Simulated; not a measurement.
**WSiH3+ (singlet): inputs that go wrong at distance W1–Si2 = 7.692 Å**

3 inputs are run for WSiH3+ (singlet) as typed; the log has to tell whether the result can be used and what must change.

Computed with an electronic-structure code, Gaussian basis. Level: the settings change from run to run.

19 further runs of the same task are left out: 1 for a known fault of the program, 14 that didn't finish, 4 set aside as unsound or not needed.

## 1. What is computed

The geometry derives from a PBE0/def2-TZVP stationary point (not a proven minimum). One bond is set to the value named and the two fragments are kept rigid. No spin-orbit coupling is included. Elements past krypton take def2 core potentials.

5 atoms, charge 1, spin multiplicity 1.

Atoms are counted from 1 here; the program's logs count them from 0.

Bond lengths: W1–H3 1.670 Å, Si2–H4 1.481 Å, Si2–H5 1.489 Å. Angles: H4–Si2–H5 115.1°.

Geometry (Å):

```xyz
5
H3SiW
W     0.28886   -0.22439    4.95556
Si    0.29579   -0.20049   -2.73640
H    -0.95548    0.88287    4.83047
H     0.81441    0.84784   -3.64418
H    -0.44358   -1.30583   -3.40544
```

## 2. Input 1

The input, in.yaml:

```yaml
crystal:
  periodic: [false, false, false]
  atoms:
    - {symbol: W, position_ang: [0.288858, -0.224385, 4.955557]}
    - {symbol: Si, position_ang: [0.295791, -0.200494, -2.736403]}
    - {symbol: H, position_ang: [-0.955481, 0.882874, 4.830470]}
    - {symbol: H, position_ang: [0.814412, 0.847835, -3.644185]}
    - {symbol: H, position_ang: [-0.443579, -1.305830, -3.405441]}
basis:
  gaussian: {orbitals: def2-SVP}
total_charge: 1
correlation: {active_space: {ras: {orbitals: [6, 0, 50], electrons: 32, max_holes: 2, max_particles: 2}, fixed_orbitals: true}}
accuracy: high
```

Command:

```sh
$ dft run in.yaml --threads 1 --pin off --events-out ev --progress --plain --max-ram 2393MiB
```

Log:

```text
Functional definition: HF
  name "HF"
  cite "Fock, Z. Phys. 61, 126 (1930) doi:10.1007/BF01340294"
  parent pbe
  exchange = exact_x
  correlation = 0
1204 factors; integrals over basis functions are off by at most 1.1e-7 eV
mean field evaluation 1: about -9695.8376 eV, gradient 1.9e1 eV
mean field evaluation 2: about -9695.8405 eV, gradient 1.9e1 eV
mean field evaluation 4: about -9697.6439 eV, gradient 3.3e0 eV
mean field evaluation 8: about -9698.3177 eV, gradient 1.2e0 eV
mean field evaluation 16: about -9698.7475 eV, gradient 2.4e-2 eV
mean field evaluation 32: about -9698.7857 eV, gradient 7.5e-4 eV
mean field evaluation 64: about -9698.7858 eV, gradient 1.5e-6 eV
mean field evaluation 96: about -9698.7858 eV, gradient 1.1e-4 eV
mean field evaluation 128: about -9698.7834 eV, gradient 6.9e-2 eV
mean field evaluation 160: about -9698.7857 eV, gradient 7.9e-4 eV
mean field evaluation 192: about -9698.7858 eV, gradient 1.9e-4 eV
mean field evaluation 224: about -9698.7857 eV, gradient 4.9e-4 eV
mean field evaluation 256: about -9698.6401 eV, gradient 2.0e0 eV
mean field evaluation 288: about -9698.7858 eV, gradient 8.5e-3 eV
mean field evaluation 320: about -9698.7858 eV, gradient 8.0e-4 eV
mean field evaluation 352: about -9698.7481 eV, gradient 1.9e-3 eV
mean field evaluation 384: about -9698.7676 eV, gradient 2.0e0 eV
mean field -9698.78579356 eV, -356.4238038400 hartree, gradient 4.3e-11 eV, S^2 0.000000; 14 other end points of the search recorded, 0 dependent functions left out
reference -9698.78579356 eV, -356.4238038400 hartree; 15, 15 occupied and 50, 50 virtual orbitals, 1204 factors
Error: 32 electrons in 56 orbitals form no window around the highest filled level of the reference
```

Run time: 5.5 s. Hardware: 1 thread of AMD EPYC 9R45, shared host.

What is wrong: The run stopped with an error. The electron count of the restricted space is wrong. To mend it, count the correlated electrons again.

## 3. Input 2

The input, in.yaml:

```yaml
crystal:
  periodic: [false, false, false]
  atoms:
    - {symbol: W, position_ang: [0.288858, -0.224385, 4.955557]}
    - {symbol: Si, position_ang: [0.295791, -0.200494, -2.736403]}
    - {symbol: H, position_ang: [-0.955481, 0.882874, 4.830470]}
    - {symbol: H, position_ang: [0.814412, 0.847835, -3.644185]}
    - {symbol: H, position_ang: [-0.443579, -1.305830, -3.405441]}
basis:
  gaussian: {orbitals: def2-TZVPP}
total_charge: 1
correlation: {method: fci, electrons: all}
scf: {lower_state_search: off}
output: {forces: true}
```

Same command.

Log:

```text
Functional definition: HF
  name "HF"
  cite "Fock, Z. Phys. 61, 126 (1930) doi:10.1007/BF01340294"
  parent pbe
  exchange = exact_x
  correlation = 0
these checks for a lower state are left out or cut short: starts, cluster_reference, orbital_swaps, neighbouring_geometries, increment
1650 factors; integrals over basis functions are off by at most 6.8e-7 eV
mean field evaluation 1: about -9698.6378 eV, gradient 2.3e1 eV
mean field evaluation 2: about -9698.6370 eV, gradient 2.3e1 eV
mean field evaluation 4: about -9700.7053 eV, gradient 3.6e0 eV
mean field evaluation 8: about -9701.3450 eV, gradient 1.3e0 eV
mean field evaluation 16: about -9701.8029 eV, gradient 1.7e-2 eV
mean field evaluation 32: about -9701.8452 eV, gradient 1.7e-3 eV
mean field evaluation 64: about -9701.8454 eV, gradient 3.2e-10 eV
mean field -9701.84536963 eV, -356.5362411870 hartree, gradient 3.2e-10 eV, S^2 0.000000; 0 other end points of the search recorded, 0 dependent functions left out; unrestricted orbitals would lower it
reference -9701.84536963 eV, -356.5362411870 hartree; 15, 15 occupied and 125, 125 virtual orbitals, 1650 factors
Error: with the densities for the forces the run needs 30.57 GiB of the host's memory, and 2.33 GiB are given
refused for memory
```

It took 6 s on 1 thread of AMD EPYC 9R45, shared host; peak memory 0.29 GiB.

What is wrong: The run was refused for memory. The method is too large for the memory allowed. Fix: freeze cores, shrink the basis or take a lower level.

(Part 1 of 2 ends here.)
